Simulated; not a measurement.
Crystal: CaNi2.

```
CELL_PARAMETERS angstrom
0.00000 3.56266 3.56266
3.56266 0.00000 3.56266
3.56266 3.56266 0.00000
ATOMIC_POSITIONS crystal
Ni 0.12500 0.12500 0.62500
Ni 0.12500 0.62500 0.12500
Ni 0.62500 0.12500 0.12500
Ni 0.12500 0.12500 0.12500
Ca 0.75000 0.75000 0.75000
Ca 0.50000 0.50000 0.50000
```

The cell is a database's computed one.

| Quantity | Value |
| --- | --- |
| Program | unnamed code |
| Task | relaxation of cell and atoms |
| Functional | RPBE |
| Dispersion | D3(BJ) |
| Potentials or basis | built-in PAW |
| Cutoff | 420 eV (not typed: the program's choice for these potentials) |
| k mesh | 7 × 7 × 7 |
| Occupations | fermi-dirac, width 0.05 eV |
| Spin | collinear spin, ferromagnetic start |
| Starting moments | [1.0, 1.0, 1.0, 1.0, 0.0, 0.0] μB |

At the start: volume 15.07 Å³/atom.

Task: Where does the relaxation end?

Result: It ends after 5 steps and the volume is 12.50 Å³/atom (-17.1 %); space group Fd-3m (No. 227, to 0.05 Å); moment 0.00 μB per cell.

The path:
```tsv
step	energy change (eV)	largest force (eV/Å)	volume (Å³)
1	0.0000	0.0000	90.44
2	-1.1600	0.0000	77.85
3	-1.2075	0.0000	74.05
4	-1.2137	0.0000	75.01
5	-1.2068	0.0000	75.01
```

Final structure:
```yaml
crystal:
  lattice:
    - [0.00000, 3.34732, 3.34732]
    - [3.34732, 0.00000, 3.34732]
    - [3.34732, 3.34732, 0.00000]
  atoms:
    - { symbol: Ni, position: [0.12500, 0.12500, 0.62500] }
    - { symbol: Ni, position: [0.12500, 0.62500, 0.12500] }
    - { symbol: Ni, position: [0.62500, 0.12500, 0.12500] }
    - { symbol: Ni, position: [0.12500, 0.12500, 0.12500] }
    - { symbol: Ca, position: [0.75000, 0.75000, 0.75000] }
    - { symbol: Ca, position: [0.50000, 0.50000, 0.50000] }
```

Caveat: the volume moved by over 15 %; the plane-wave basis is chosen anew once the cell has moved, so the energies of steps on either side of that aren't comparable; the PAW data sets come from PBE, with cores solved anew for the run's functional, which leaves a small shift of forces and pressure; the starting moments weren't kept.

Timing: the RPBE+D3(BJ) cell relaxation behind this (6 atoms in its input) took 93 s of wall time on 2 threads of Intel Xeon at 2.5 GHz (Skylake/Cascade Lake), with a peak memory of 0.54 GiB. The command was `dft run input.yaml --threads 2 --pin off --max-ram 5632MiB --backend cpu --events-out ev --progress --plain --runs-dir out`. The host was shared, and the program was a development build.
